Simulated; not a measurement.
# Ionisation of Sr: one atom, several choices of functional

How much does the choice of functional matter for taking an electron from Sr? Both Sr ([Kr] 5s2) and Sr⁺ ([Kr] 5s1) are run for each choice.

The numbers are computed with a radial shooting solver on a logarithmic mesh, Libxc functionals (Dirac Kohn-Sham, spin-unpolarised, spherical densities, point nucleus), except any that are marked as measured or tabulated.

## 1. What is computed

```
element       : strontium (Z = 38)
charge        : 0
electrons     : 38
configuration : [Kr] 5s2
ion           : Sr⁺, [Kr] 5s1
choices       : B86b exchange with PBE correlation; RPBE; HCTH/407; PW91; AM05; LDA (Slater exchange, VWN5 correlation); exchange-only LDA
```

Outer shells as boxes (Hund's rule):

Sr
```
[Kr] core
5s [↑↓]
```

Sr⁺
```
[Kr] core
5s [↑ ]
```

## 2. B86b exchange with PBE correlation: Sr

Input:

```text
Z 38
configuration [Kr] 5s2
relativity Dirac
functional b86_mgc,pbe
spin unpolarised
j_filling average
nucleus point
c 137.035999084
```

## 3. B86b exchange with PBE correlation: Sr⁺

Settings, as their differences from step 2:

```diff
@@ -1,3 +1,3 @@
 Z 38
-configuration [Kr] 5s2
+configuration [Kr] 5s1
 relativity Dirac
```

## 4. RPBE: Sr

Input:

```text
Z 38
configuration [Kr] 5s2
relativity Dirac
functional rpbe,pbe
spin unpolarised
j_filling average
nucleus point
c 137.035999084
```

## 5. RPBE: Sr⁺

Settings, as their differences from step 4:

```diff
@@ -1,3 +1,3 @@
 Z 38
-configuration [Kr] 5s2
+configuration [Kr] 5s1
 relativity Dirac
```

## 6. HCTH/407: Sr

Input:

```text
Z 38
configuration [Kr] 5s2
relativity Dirac
functional hcth_407
spin unpolarised
j_filling average
nucleus point
c 137.035999084
```

## 7. HCTH/407: Sr⁺

Settings, as their differences from step 6:

```diff
@@ -1,3 +1,3 @@
 Z 38
-configuration [Kr] 5s2
+configuration [Kr] 5s1
 relativity Dirac
```

## 8. PW91: Sr

Input:

```text
Z 38
configuration [Kr] 5s2
relativity Dirac
functional pw91,pw91
spin unpolarised
j_filling average
nucleus point
c 137.035999084
```

## 9. PW91: Sr⁺

Settings, as their differences from step 8:

```diff
@@ -1,3 +1,3 @@
 Z 38
-configuration [Kr] 5s2
+configuration [Kr] 5s1
 relativity Dirac
```

## 10. AM05: Sr

Input:

```text
Z 38
configuration [Kr] 5s2
relativity Dirac
functional am05,am05
spin unpolarised
j_filling average
nucleus point
c 137.035999084
```

## 11. AM05: Sr⁺

Settings, as their differences from step 10:

```diff
@@ -1,3 +1,3 @@
 Z 38
-configuration [Kr] 5s2
+configuration [Kr] 5s1
 relativity Dirac
```

## 12. LDA (Slater exchange, VWN5 correlation): Sr

Input:

```text
Z 38
configuration [Kr] 5s2
relativity Dirac
functional lda,vwn5
spin unpolarised
j_filling average
nucleus point
c 137.035999084
```

## 13. LDA (Slater exchange, VWN5 correlation): Sr⁺

Settings, as their differences from step 12:

```diff
@@ -1,3 +1,3 @@
 Z 38
-configuration [Kr] 5s2
+configuration [Kr] 5s1
 relativity Dirac
```

## 14. exchange-only LDA: Sr

Input:

```text
Z 38
configuration [Kr] 5s2
relativity Dirac
functional lda,
spin unpolarised
j_filling average
nucleus point
c 137.035999084
```

## 15. exchange-only LDA: Sr⁺

Settings, as their differences from step 14:

```diff
@@ -1,3 +1,3 @@
 Z 38
-configuration [Kr] 5s2
+configuration [Kr] 5s1
 relativity Dirac
```

**Question.** What will these runs give? Wanted: for each run, functional; E(Sr); Δ-SCF; −ε(HOMO); <r> HOMO; error.

The runs gave:

| functional | E(Sr) (hartree) | Δ-SCF (eV) | −ε(HOMO) (eV) | <r> HOMO (bohr) | error (eV) |
| --- | --- | --- | --- | --- | --- |
| B86b exchange with PBE correlation | -3180.29052 | 5.910 | 3.544 | 4.323 | +0.21 |
| RPBE | -3180.05428 | 5.803 | 3.484 | 4.378 | +0.11 |
| HCTH/407 | -3181.89255 | 5.860 | 3.528 | 4.407 | +0.16 |
| PW91 | -3180.40760 | 5.918 | 3.558 | 4.325 | +0.22 |
| AM05 | -3176.30030 | 5.838 | 3.480 | 4.328 | +0.14 |
| LDA (Slater exchange, VWN5 correlation) | -3176.13523 | 6.057 | 3.639 | 4.273 | +0.36 |
| exchange-only LDA | -3172.67070 | 5.215 | 2.842 | 4.409 | -0.48 |

The NIST Atomic Spectra Database lists 5.695 eV (measured). Nearest is RPBE (+0.11 eV off), farthest exchange-only LDA (-0.48 eV). The ionisation energies span 0.84 eV, the total energies of Sr 251 eV: most of the change in the total cancels in the difference. Spin polarisation and multiplet splitting are left out, so open shells lie too high by an amount that depends on their filling.

**Sources of the measured values.**

From NIST Atomic Spectra Database: ionisation energy of Sr 5.69487 eV.

Run times: 14 timed runs behind this took 0.14 to 0.16 s of wall time each (median 0.16 s), on one thread (processor not recorded).
